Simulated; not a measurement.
# Ti2Co: the cost of one run

Computed with an electronic-structure code (DFT PBE, scalar-relativistic, plane waves, PAW, unless a step's input says otherwise).

2 further runs of the same task are left out: 2 set aside as unsound or not needed.

**1. The starting structure**

It takes space group Fd-3m (No. 227, cubic). Conventional cell: a = 6.730 Å, b = 6.730 Å, c = 6.730 Å, α = 90.00°, β = 90.00°, γ = 90.00°. Around Ti (site symmetry -3m) lie 6 Ti at 2.38 Å. Around Co (site symmetry -43m) lie 12 Ti at 2.79 Å and 4 Co at 2.91 Å.

Coordinates:

```
Ti Co
1.0
     0.00000    3.36500    3.36500
     3.36500    0.00000    3.36500
     3.36500    3.36500    0.00000
Ti Co
4 2
Direct
  0.62500 0.62500 0.62500
  0.12500 0.62500 0.62500
  0.62500 0.62500 0.12500
  0.62500 0.12500 0.62500
  0.00000 0.00000 0.00000
  0.25000 0.25000 0.25000
```

The structure comes from the Crystallography Open Database.

(A quick probe on a coarse mesh, which set the mesh and smearing, is not shown.)

**3. A loose first relaxation**

Contents of input.yaml:

```yaml
crystal:
  lattice:
    - [0.0, 3.365, 3.365]
    - [3.365, 0.0, 3.365]
    - [3.365, 3.365, 0.0]
  atoms:
    - { symbol: Ti, position: [0.625, 0.625, 0.625] }
    - { symbol: Ti, position: [0.125, 0.625, 0.625] }
    - { symbol: Ti, position: [0.625, 0.625, 0.125] }
    - { symbol: Ti, position: [0.625, 0.125, 0.625] }
    - { symbol: Co, position: [0.0, 0.0, 0.0], spin: 0.68 }
    - { symbol: Co, position: [0.25, 0.25, 0.25], spin: 0.68 }
basis:
  ecutwfc: 420
kpoints:
  mp_grid: { grid: [6, 6, 6] }
hamiltonian:
  xc: pbe
scf:
  occupations: { method: gaussian, width: 0.1 }
output:
  forces: true
  stress: true
  eigenvalues: true
  populations: true
magnetization:
  spin_polarized: true
relax:
  adjacent_minimum: "off"
  f_tol: 0.05
  max_steps: 70
  cell: { stress_tol: 0.5 }
```

On the command line:

```
$ dft run input.yaml --threads 2 --pin off --max-ram 5120MiB --backend cpu --events-out ev --progress --plain --runs-dir out
```

Q: Estimate wall time and peak memory on 2 threads of Arm Neoverse V1, shared host.

About 43 s, with a peak of 0.48 GiB.
